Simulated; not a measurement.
# HfTaCN under changes of volume

One of the cells (11.570 Å³/atom); the others are scaled copies at fixed shape and fractional positions:

```
Ta Hf N C
1.0
     1.59696    0.92200    5.23866
    -1.59696    0.92200    5.23866
     0.00000   -1.84401    5.23866
Ta Hf N C
1 1 1 1
Direct
  0.25366 0.25366 0.25366
  0.74708 0.74708 0.74708
  0.50174 0.50174 0.50174
  0.99753 0.99753 0.99753
```

The cell comes from a database or a generator and needn't be the stable form of this composition.

```yaml
Program: an electronic-structure code
Functional: PBE
Potentials_or_basis: built-in PAW
Cutoff: "420 eV (not typed: the program's choice for these potentials)"
k_mesh: 10 × 10 × 10
Occupations: fermi-dirac, width 0.05 eV
Spin: no spin polarisation
```

```tsv
volume (Å³/atom)	energy over the lowest point (meV/atom)	pressure (GPa)	largest force (eV/Å)
10.876	?	?	?
11.107	17.19	12.5	0.336
11.339	4.02	5.9	0.224
11.570	0.00	-0.2	0.119
11.802	4.23	-5.6	0.091
12.033	15.93	-10.5	0.086
12.264	34.31	-14.9	0.159
```

Problem. What does the run at 10.876 Å³/atom give?

Solution. Energy over the lowest point 40.57 meV/atom; pressure 20.0 GPa; largest force 0.456 eV/Å.

Worked out: A Birch-Murnaghan fit of order 3 (a polynomial in V^(-2/3)) to the other rows has its minimum at 11.56 Å³/atom with B0 = V·E''(V) = 286 GPa and B' = 4.0 at fixed shape and positions, which overstates the stiffness. It gives 40.40 meV/atom at 10.876 Å³/atom, against the run's 40.57, and -dE/dV = 19.8 GPa, against 20.0.

Energies are extrapolated to zero smearing.

Time and hardware: 7 timed runs behind this (PBE single point; inputs of 4 atoms) needed 5.8 to 9.2 s of wall time each (median 6.9 s), on 2 threads of Intel Xeon at 2.7 GHz. Launch command: `dft run input.yaml --threads 2 --pin off --max-ram 5120MiB --backend cpu --events-out ev --progress --plain --runs-dir out`. The hosts were shared, so the times are rough. The program was a development build.
